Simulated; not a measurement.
**SiGeH4 (triplet): wB97M-V, B2PLYP over a scan of the distance Ge1–H5 along a hydrogen transfer, cc-pVDZ**

Aim: run SiGeH4 (triplet) with these functionals over a scan of the distance Ge1–H5 along a hydrogen transfer, and hold them against the top wave-function level at the same points.

Method: cc-pVDZ, all electrons in the functionals, frozen cores in the correlation of double hybrids and RPA; program: unnamed code, Gaussian basis.

Plan: wB97M-V, B2PLYP, at 1.427 Å; 1.534 Å; 1.648 Å; 1.763 Å; 1.877 Å; 1.991 Å; 2.105 Å; 2.219 Å; 2.333 Å.

15 further runs of the same task are left out: 13 that didn't finish, 2 set aside as unsound or not needed.

## 1. What is computed

The geometry derives from fragments relaxed apart (PBE0/def2-TZVP) and kept rigid, so it is no stationary point. A hydrogen atom is moved between rigid fragments. No spin-orbit coupling is included. The filled d shell of Ge may be among the frozen orbitals whatever the setting's name suggests; the logs give the count.

6 atoms, charge 0, spin multiplicity 3.

Atoms are counted from 1 here; the program's logs count them from 0.

Bond lengths: Ge1–H2 1.534 Å, Ge1–H3 1.534 Å, Ge1–H4 1.534 Å, Ge1–H5 1.534 Å. Angles: H2–Ge1–H3 109.5°, H2–Ge1–H4 109.5°, H2–Ge1–H5 109.5°, H3–Ge1–H4 109.5°, H3–Ge1–H5 109.5°, H4–Ge1–H5 109.5°.

No dispersion term is added; wB97M-V holds VV10 nonlocal correlation.

The geometry shown and the zero of energy belong to the point 1.534 Å. The yardstick, UCCSDT(Q), and other wave-function levels (R restricted, U unrestricted, valence and pair active spaces) come from earlier runs.

## 2. wB97M-V, 1.427 Å

in.yaml reads:

```yaml
crystal:
  periodic: [false, false, false]
  atoms:
    - {symbol: Ge, position_ang: [-1.010511, 0.000000, 0.000000]}
    - {symbol: H, position_ang: [-1.521961, 1.446599, 0.000000]}
    - {symbol: H, position_ang: [-1.521961, -0.723300, 1.252792]}
    - {symbol: H, position_ang: [-1.521961, -0.723299, -1.252792]}
    - {symbol: H, position_ang: [0.416489, 0.000000, 0.000000]}
    - {symbol: Si, position_ang: [2.762489, 0.000000, 0.000000]}
basis:
  gaussian: {orbitals: cc-pVDZ}
magnetization: {spin_polarized: true, initial_magnetization: 2}
hamiltonian: {xc: {name: wB97M-V}}
output: {orbitals: {seedname: orbitals}}
```

Launch:

```console
$ dft run in.yaml --threads 1 --pin off --events-out ev --progress --plain --max-ram 2393MiB
```

Standard output, shortened:

```text
Functional definition: wB97M-V
  name "wB97M-V"
  cite "Mardirossian & Head-Gordon, J. Chem. Phys. 144, 214110 (2016) doi:10.1063/1.4952647"
  cite "Becke, J. Chem. Phys. 107, 8554 (1997) doi:10.1063/1.475007"
  cite "Vydrov & Van Voorhis, J. Chem. Phys. 133, 244103 (2010) doi:10.1063/1.3521275"
  # Of w^i u^j: cxij and so on, Table III.
[...]
  gx(w, u) = 1 - cx + cx01*u + cx10*w
  gss(w, u) = css00 + css04*u^4 + css10*w + css20*w^2 + css43*w^4*u^3
  gos(w, u) = cos00 + cos10*w + (cos20 + cos21*u)*w^2 + (cos60 + cos61*u)*w^6
[...]
      + integral(e_c_pw_mod_opposite_spin*gos(b97_w_opposite, b97_u_opposite)) + vv10(b, c)
682 factors; integrals over basis functions are off by at most 1.2e-3 eV
222 factors; integrals over basis functions are off by at most 1.8e-5 eV
[...]
mean field -64451.94572177 eV, -2368.5653181770 hartree, gradient 8.7e-6 eV, S^2 2.001429; 4 other end points of the search recorded, 0 dependent functions left out
reference -64451.94576142 eV, -2368.5653196343 hartree; 26, 24 occupied and 39, 41 virtual orbitals, 682 factors
Total energy: -64451.94576142 eV, -2368.5653196343 hartree
```

Run time: 22 s. Hardware: 1 thread of Intel Xeon Platinum 8259CL at 2.50GHz, shared host; peak memory 0.31 GiB.

From the report: ⟨S²⟩ of the determinant 2.001 (pure triplet: 2.00).

## 3. wB97M-V, 1.534 Å

in.yaml reads:

```yaml
crystal:
  periodic: [false, false, false]
  atoms:
    - {symbol: Ge, position_ang: [-1.011544, 0.000000, 0.000000]}
    - {symbol: H, position_ang: [-1.522994, 1.446599, 0.000000]}
    - {symbol: H, position_ang: [-1.522994, -0.723300, 1.252792]}
    - {symbol: H, position_ang: [-1.522994, -0.723299, -1.252792]}
    - {symbol: H, position_ang: [0.522806, 0.000000, 0.000000]}
    - {symbol: Si, position_ang: [2.761456, 0.000000, 0.000000]}
basis:
  gaussian: {orbitals: cc-pVDZ}
magnetization: {spin_polarized: true, initial_magnetization: 2}
hamiltonian: {xc: {name: wB97M-V}}
output: {forces: true, orbitals: {seedname: orbitals}}
```

Same command.

Standard output, shortened:

```text
Functional definition: wB97M-V
  name "wB97M-V"
  cite "Mardirossian & Head-Gordon, J. Chem. Phys. 144, 214110 (2016) doi:10.1063/1.4952647"
  cite "Becke, J. Chem. Phys. 107, 8554 (1997) doi:10.1063/1.475007"
  cite "Vydrov & Van Voorhis, J. Chem. Phys. 133, 244103 (2010) doi:10.1063/1.3521275"
  # Of w^i u^j: cxij and so on, Table III.
[...]
  gx(w, u) = 1 - cx + cx01*u + cx10*w
  gss(w, u) = css00 + css04*u^4 + css10*w + css20*w^2 + css43*w^4*u^3
  gos(w, u) = cos00 + cos10*w + (cos20 + cos21*u)*w^2 + (cos60 + cos61*u)*w^6
[...]
      + integral(e_c_pw_mod_opposite_spin*gos(b97_w_opposite, b97_u_opposite)) + vv10(b, c)
682 factors; integrals over basis functions are off by at most 1.3e-3 eV
222 factors; integrals over basis functions are off by at most 1.7e-5 eV
[...]
mean field -64452.09378931 eV, -2368.5707595589 hartree, gradient 1.2e-6 eV, S^2 2.001739; 4 other end points of the search recorded, 0 dependent functions left out
[...]
reference -64452.09382895 eV, -2368.5707610156 hartree; 26, 24 occupied and 39, 41 virtual orbitals, 682 factors
Total energy: -64452.09382895 eV, -2368.5707610156 hartree
Atom 0 at    -1.011544     0.000000     0.000000 Å, force    -0.548575     0.000086     0.000000 eV/Å
Atom 1 at    -1.522994     1.446599     0.000000 Å, force     0.117881    -0.029942     0.000000 eV/Å
Atom 2 at    -1.522994    -0.723300     1.252792 Å, force     0.117934     0.014941    -0.025925 eV/Å
Atom 3 at    -1.522994    -0.723299    -1.252792 Å, force     0.117934     0.014941     0.025925 eV/Å
Atom 4 at     0.522806     0.000000     0.000000 Å, force     0.326912     0.000005     0.000000 eV/Å
Atom 5 at     2.761456     0.000000     0.000000 Å, force    -0.132087    -0.000030    -0.000000 eV/Å
Dipole moment:    -0.289250    -0.000001    -0.000000 e Å
```

It took 30 s on 1 thread of Intel Xeon Platinum 8259CL at 2.50GHz, shared host; peak memory 0.31 GiB.

From the report: ⟨S²⟩ of the determinant 2.002 (pure triplet: 2.00).

## 4. wB97M-V, 1.648 Å

in.yaml reads:

```yaml
crystal:
  periodic: [false, false, false]
  atoms:
    - {symbol: Ge, position_ang: [-1.012638, 0.000000, 0.000000]}
    - {symbol: H, position_ang: [-1.524088, 1.446599, 0.000000]}
    - {symbol: H, position_ang: [-1.524087, -0.723300, 1.252792]}
    - {symbol: H, position_ang: [-1.524088, -0.723299, -1.252792]}
    - {symbol: H, position_ang: [0.635362, 0.000000, 0.000000]}
    - {symbol: Si, position_ang: [2.760362, 0.000000, 0.000000]}
basis:
  gaussian: {orbitals: cc-pVDZ}
magnetization: {spin_polarized: true, initial_magnetization: 2}
hamiltonian: {xc: {name: wB97M-V}}
output: {orbitals: {seedname: orbitals}}
```

The command is unchanged.

Standard output, shortened:

```text
Functional definition: wB97M-V
  name "wB97M-V"
  cite "Mardirossian & Head-Gordon, J. Chem. Phys. 144, 214110 (2016) doi:10.1063/1.4952647"
  cite "Becke, J. Chem. Phys. 107, 8554 (1997) doi:10.1063/1.475007"
  cite "Vydrov & Van Voorhis, J. Chem. Phys. 133, 244103 (2010) doi:10.1063/1.3521275"
  # Of w^i u^j: cxij and so on, Table III.
[...]
  gx(w, u) = 1 - cx + cx01*u + cx10*w
  gss(w, u) = css00 + css04*u^4 + css10*w + css20*w^2 + css43*w^4*u^3
  gos(w, u) = cos00 + cos10*w + (cos20 + cos21*u)*w^2 + (cos60 + cos61*u)*w^6
[...]
      + integral(e_c_pw_mod_opposite_spin*gos(b97_w_opposite, b97_u_opposite)) + vv10(b, c)
682 factors; integrals over basis functions are off by at most 1.6e-3 eV
222 factors; integrals over basis functions are off by at most 1.8e-5 eV
[...]
mean field -64452.03921063 eV, -2368.5687538294 hartree, gradient 1.7e-5 eV, S^2 2.002310; 4 other end points of the search recorded, 0 dependent functions left out
reference -64452.03925025 eV, -2368.5687552854 hartree; 26, 24 occupied and 39, 41 virtual orbitals, 682 factors
Total energy: -64452.03925025 eV, -2368.5687552854 hartree
```

Run time: 20 s. Hardware: 1 thread of Intel Xeon Platinum 8259CL at 2.50GHz, shared host; peak memory 0.31 GiB.

From the report: ⟨S²⟩ of the determinant 2.002 (pure triplet: 2.00).

From 1.534 Å: +1.3 kcal/mol.

## 5. wB97M-V, 1.763 Å

in.yaml reads:

```yaml
crystal:
  periodic: [false, false, false]
  atoms:
    - {symbol: Ge, position_ang: [-1.013744, 0.000000, 0.000000]}
    - {symbol: H, position_ang: [-1.525194, 1.446599, 0.000000]}
    - {symbol: H, position_ang: [-1.525194, -0.723300, 1.252792]}
    - {symbol: H, position_ang: [-1.525194, -0.723299, -1.252792]}
    - {symbol: H, position_ang: [0.749256, 0.000000, 0.000000]}
    - {symbol: Si, position_ang: [2.759256, 0.000000, 0.000000]}
basis:
  gaussian: {orbitals: cc-pVDZ}
magnetization: {spin_polarized: true, initial_magnetization: 2}
hamiltonian: {xc: {name: wB97M-V}}
output: {orbitals: {seedname: orbitals}}
```

Same command.

Standard output, shortened:

```text
Functional definition: wB97M-V
  name "wB97M-V"
  cite "Mardirossian & Head-Gordon, J. Chem. Phys. 144, 214110 (2016) doi:10.1063/1.4952647"
  cite "Becke, J. Chem. Phys. 107, 8554 (1997) doi:10.1063/1.475007"
  cite "Vydrov & Van Voorhis, J. Chem. Phys. 133, 244103 (2010) doi:10.1063/1.3521275"
  # Of w^i u^j: cxij and so on, Table III.
[...]
  gx(w, u) = 1 - cx + cx01*u + cx10*w
  gss(w, u) = css00 + css04*u^4 + css10*w + css20*w^2 + css43*w^4*u^3
  gos(w, u) = cos00 + cos10*w + (cos20 + cos21*u)*w^2 + (cos60 + cos61*u)*w^6
[...]
      + integral(e_c_pw_mod_opposite_spin*gos(b97_w_opposite, b97_u_opposite)) + vv10(b, c)
684 factors; integrals over basis functions are off by at most 1.8e-3 eV
222 factors; integrals over basis functions are off by at most 1.7e-5 eV
[...]
mean field -64451.84998641 eV, -2368.5617999675 hartree, gradient 2.5e-5 eV, S^2 2.003349; 4 other end points of the search recorded, 0 dependent functions left out
reference -64451.85002600 eV, -2368.5618014226 hartree; 26, 24 occupied and 39, 41 virtual orbitals, 684 factors
Total energy: -64451.85002600 eV, -2368.5618014226 hartree
```

Wall time 25 s (1 thread of Intel Xeon Platinum 8259CL at 2.50GHz, shared host); peak memory 0.31 GiB.

From the report: ⟨S²⟩ of the determinant 2.003 (pure triplet: 2.00).

From 1.534 Å: +5.6 kcal/mol.

## 6. wB97M-V, 1.877 Å

in.yaml reads:

```yaml
crystal:
  periodic: [false, false, false]
  atoms:
    - {symbol: Ge, position_ang: [-1.014841, 0.000000, 0.000000]}
    - {symbol: H, position_ang: [-1.526291, 1.446599, 0.000000]}
    - {symbol: H, position_ang: [-1.526291, -0.723300, 1.252792]}
    - {symbol: H, position_ang: [-1.526291, -0.723299, -1.252792]}
    - {symbol: H, position_ang: [0.862159, 0.000000, 0.000000]}
    - {symbol: Si, position_ang: [2.758159, 0.000000, 0.000000]}
basis:
  gaussian: {orbitals: cc-pVDZ}
magnetization: {spin_polarized: true, initial_magnetization: 2}
hamiltonian: {xc: {name: wB97M-V}}
output: {forces: true, orbitals: {seedname: orbitals}}
```

Same command.

Standard output, shortened:

```text
Functional definition: wB97M-V
  name "wB97M-V"
  cite "Mardirossian & Head-Gordon, J. Chem. Phys. 144, 214110 (2016) doi:10.1063/1.4952647"
  cite "Becke, J. Chem. Phys. 107, 8554 (1997) doi:10.1063/1.475007"
  cite "Vydrov & Van Voorhis, J. Chem. Phys. 133, 244103 (2010) doi:10.1063/1.3521275"
  # Of w^i u^j: cxij and so on, Table III.
[...]
  gx(w, u) = 1 - cx + cx01*u + cx10*w
  gss(w, u) = css00 + css04*u^4 + css10*w + css20*w^2 + css43*w^4*u^3
  gos(w, u) = cos00 + cos10*w + (cos20 + cos21*u)*w^2 + (cos60 + cos61*u)*w^6
[...]
      + integral(e_c_pw_mod_opposite_spin*gos(b97_w_opposite, b97_u_opposite)) + vv10(b, c)
684 factors; integrals over basis functions are off by at most 1.9e-3 eV
222 factors; integrals over basis functions are off by at most 1.6e-5 eV
[...]
mean field -64451.58437870 eV, -2368.5520390644 hartree, gradient 1.0e-5 eV, S^2 2.005401; 4 other end points of the search recorded, 0 dependent functions left out
[...]
reference -64451.58441828 eV, -2368.5520405187 hartree; 26, 24 occupied and 39, 41 virtual orbitals, 684 factors
Total energy: -64451.58441828 eV, -2368.5520405187 hartree
Atom 0 at    -1.014841     0.000000     0.000000 Å, force     1.718091     0.000097    -0.000000 eV/Å
Atom 1 at    -1.526291     1.446599     0.000000 Å, force     0.290160     0.006523     0.000000 eV/Å
Atom 2 at    -1.526291    -0.723300     1.252792 Å, force     0.290222    -0.003295     0.005652 eV/Å
Atom 3 at    -1.526291    -0.723299    -1.252792 Å, force     0.290222    -0.003295    -0.005652 eV/Å
Atom 4 at     0.862159     0.000000     0.000000 Å, force    -2.567395     0.000005     0.000000 eV/Å
Atom 5 at     2.758159     0.000000     0.000000 Å, force    -0.021299    -0.000035    -0.000000 eV/Å
Dipole moment:    -0.667992    -0.000001     0.000000 e Å
```

Run time: 26 s. Hardware: 1 thread of Intel Xeon Platinum 8259CL at 2.50GHz, shared host; peak memory 0.31 GiB.

From the report: ⟨S²⟩ of the determinant 2.005 (pure triplet: 2.00).

From 1.534 Å: +11.7 kcal/mol.

## 7. wB97M-V, 1.991 Å

in.yaml reads:

```yaml
crystal:
  periodic: [false, false, false]
  atoms:
    - {symbol: Ge, position_ang: [-1.015938, 0.000000, 0.000000]}
    - {symbol: H, position_ang: [-1.527388, 1.446599, 0.000000]}
    - {symbol: H, position_ang: [-1.527388, -0.723300, 1.252792]}
    - {symbol: H, position_ang: [-1.527388, -0.723299, -1.252792]}
    - {symbol: H, position_ang: [0.975062, 0.000000, 0.000000]}
    - {symbol: Si, position_ang: [2.757062, 0.000000, 0.000000]}
basis:
  gaussian: {orbitals: cc-pVDZ}
magnetization: {spin_polarized: true, initial_magnetization: 2}
hamiltonian: {xc: {name: wB97M-V}}
output: {forces: true, orbitals: {seedname: orbitals}}
```

The command is unchanged.

Standard output, shortened:

```text
Functional definition: wB97M-V
  name "wB97M-V"
  cite "Mardirossian & Head-Gordon, J. Chem. Phys. 144, 214110 (2016) doi:10.1063/1.4952647"
  cite "Becke, J. Chem. Phys. 107, 8554 (1997) doi:10.1063/1.475007"
  cite "Vydrov & Van Voorhis, J. Chem. Phys. 133, 244103 (2010) doi:10.1063/1.3521275"
  # Of w^i u^j: cxij and so on, Table III.
[...]
  gx(w, u) = 1 - cx + cx01*u + cx10*w
  gss(w, u) = css00 + css04*u^4 + css10*w + css20*w^2 + css43*w^4*u^3
  gos(w, u) = cos00 + cos10*w + (cos20 + cos21*u)*w^2 + (cos60 + cos61*u)*w^6
[...]
      + integral(e_c_pw_mod_opposite_spin*gos(b97_w_opposite, b97_u_opposite)) + vv10(b, c)
684 factors; integrals over basis functions are off by at most 1.8e-3 eV
222 factors; integrals over basis functions are off by at most 1.7e-5 eV
[...]
mean field -64451.27071353 eV, -2368.5405120817 hartree, gradient 6.6e-6 eV, S^2 2.010246; 4 other end points of the search recorded, 0 dependent functions left out
[...]
reference -64451.27075308 eV, -2368.5405135353 hartree; 26, 24 occupied and 39, 41 virtual orbitals, 684 factors
Total energy: -64451.27075308 eV, -2368.5405135353 hartree
Atom 0 at    -1.015938     0.000000     0.000000 Å, force     1.712272     0.000107    -0.000000 eV/Å
Atom 1 at    -1.527388     1.446599     0.000000 Å, force     0.338633     0.022760     0.000000 eV/Å
Atom 2 at    -1.527388    -0.723300     1.252792 Å, force     0.338701    -0.011415     0.019712 eV/Å
Atom 3 at    -1.527388    -0.723299    -1.252792 Å, force     0.338701    -0.011415    -0.019712 eV/Å
Atom 4 at     0.975062     0.000000     0.000000 Å, force    -2.924443    -0.000004     0.000000 eV/Å
Atom 5 at     2.757062     0.000000     0.000000 Å, force     0.196138    -0.000034     0.000000 eV/Å
Dipole moment:    -0.802400    -0.000003     0.000000 e Å
```

Wall time 33 s (1 thread of Intel Xeon Platinum 8259CL at 2.50GHz, shared host); peak memory 0.31 GiB.

From the report: ⟨S²⟩ of the determinant 2.010 (pure triplet: 2.00).

From 1.534 Å: +19.0 kcal/mol.

## 8. wB97M-V, 2.105 Å

in.yaml reads:

```yaml
crystal:
  periodic: [false, false, false]
  atoms:
    - {symbol: Ge, position_ang: [-1.017035, 0.000000, 0.000000]}
    - {symbol: H, position_ang: [-1.528485, 1.446599, 0.000000]}
    - {symbol: H, position_ang: [-1.528485, -0.723300, 1.252792]}
    - {symbol: H, position_ang: [-1.528485, -0.723299, -1.252792]}
    - {symbol: H, position_ang: [1.087965, 0.000000, 0.000000]}
    - {symbol: Si, position_ang: [2.755965, 0.000000, 0.000000]}
basis:
  gaussian: {orbitals: cc-pVDZ}
magnetization: {spin_polarized: true, initial_magnetization: 2}
hamiltonian: {xc: {name: wB97M-V}}
output: {forces: true, orbitals: {seedname: orbitals}}
```

Same command.

Standard output, shortened:

```text
Functional definition: wB97M-V
  name "wB97M-V"
  cite "Mardirossian & Head-Gordon, J. Chem. Phys. 144, 214110 (2016) doi:10.1063/1.4952647"
  cite "Becke, J. Chem. Phys. 107, 8554 (1997) doi:10.1063/1.475007"
  cite "Vydrov & Van Voorhis, J. Chem. Phys. 133, 244103 (2010) doi:10.1063/1.3521275"
  # Of w^i u^j: cxij and so on, Table III.
[...]
  gx(w, u) = 1 - cx + cx01*u + cx10*w
  gss(w, u) = css00 + css04*u^4 + css10*w + css20*w^2 + css43*w^4*u^3
  gos(w, u) = cos00 + cos10*w + (cos20 + cos21*u)*w^2 + (cos60 + cos61*u)*w^6
[...]
      + integral(e_c_pw_mod_opposite_spin*gos(b97_w_opposite, b97_u_opposite)) + vv10(b, c)
684 factors; integrals over basis functions are off by at most 1.5e-3 eV
222 factors; integrals over basis functions are off by at most 1.5e-5 eV
[...]
mean field -64451.20043745 eV, -2368.5379294837 hartree, gradient 2.2e-10 eV, S^2 2.007641; 3 other end points of the search recorded, 0 dependent functions left out
[...]
reference -64451.20047818 eV, -2368.5379309805 hartree; 26, 24 occupied and 39, 41 virtual orbitals, 684 factors
Total energy: -64451.20047818 eV, -2368.5379309805 hartree
Atom 0 at    -1.017035     0.000000     0.000000 Å, force     0.170284    -0.013971    -0.000000 eV/Å
Atom 1 at    -1.528485     1.446599     0.000000 Å, force    -0.055643     0.123755     0.000000 eV/Å
Atom 2 at    -1.528485    -0.723300     1.252792 Å, force    -0.060621    -0.056713     0.103351 eV/Å
Atom 3 at    -1.528485    -0.723299    -1.252792 Å, force    -0.060621    -0.056713    -0.103351 eV/Å
Atom 4 at     1.087965     0.000000     0.000000 Å, force     0.167515     0.000752     0.000000 eV/Å
Atom 5 at     2.755965     0.000000     0.000000 Å, force    -0.160913     0.002889     0.000000 eV/Å
Dipole moment:     0.238528     0.000218     0.000000 e Å
```

Wall time 99 s (1 thread of Intel Xeon Platinum 8259CL at 2.50GHz, shared host); peak memory 0.39 GiB.

From the report: ⟨S²⟩ of the determinant 2.008 (pure triplet: 2.00).

From 1.534 Å: +20.6 kcal/mol.

## 9. wB97M-V, 2.219 Å

in.yaml reads:

```yaml
crystal:
  periodic: [false, false, false]
  atoms:
    - {symbol: Ge, position_ang: [-1.018132, 0.000000, 0.000000]}
    - {symbol: H, position_ang: [-1.529582, 1.446599, 0.000000]}
    - {symbol: H, position_ang: [-1.529581, -0.723300, 1.252792]}
    - {symbol: H, position_ang: [-1.529582, -0.723299, -1.252792]}
    - {symbol: H, position_ang: [1.200868, 0.000000, 0.000000]}
    - {symbol: Si, position_ang: [2.754868, 0.000000, 0.000000]}
basis:
  gaussian: {orbitals: cc-pVDZ}
magnetization: {spin_polarized: true, initial_magnetization: 2}
hamiltonian: {xc: {name: wB97M-V}}
output: {orbitals: {seedname: orbitals}}
```

The command is unchanged.

Standard output, shortened:

```text
Functional definition: wB97M-V
  name "wB97M-V"
  cite "Mardirossian & Head-Gordon, J. Chem. Phys. 144, 214110 (2016) doi:10.1063/1.4952647"
  cite "Becke, J. Chem. Phys. 107, 8554 (1997) doi:10.1063/1.475007"
  cite "Vydrov & Van Voorhis, J. Chem. Phys. 133, 244103 (2010) doi:10.1063/1.3521275"
  # Of w^i u^j: cxij and so on, Table III.
[...]
  gx(w, u) = 1 - cx + cx01*u + cx10*w
  gss(w, u) = css00 + css04*u^4 + css10*w + css20*w^2 + css43*w^4*u^3
  gos(w, u) = cos00 + cos10*w + (cos20 + cos21*u)*w^2 + (cos60 + cos61*u)*w^6
[...]
      + integral(e_c_pw_mod_opposite_spin*gos(b97_w_opposite, b97_u_opposite)) + vv10(b, c)
684 factors; integrals over basis functions are off by at most 1.3e-3 eV
222 factors; integrals over basis functions are off by at most 1.3e-5 eV
[...]
mean field -64451.19947915 eV, -2368.5378942666 hartree, gradient 7.7e-6 eV, S^2 2.004805; 3 other end points of the search recorded, 0 dependent functions left out
reference -64451.19951993 eV, -2368.5378957654 hartree; 26, 24 occupied and 39, 41 virtual orbitals, 684 factors
Total energy: -64451.19951993 eV, -2368.5378957654 hartree
```

Wall time 88 s (1 thread of Intel Xeon Platinum 8259CL at 2.50GHz, shared host); peak memory 0.38 GiB.

From the report: ⟨S²⟩ of the determinant 2.005 (pure triplet: 2.00).

From 1.534 Å: +20.6 kcal/mol.

[end of part 1 of 2]
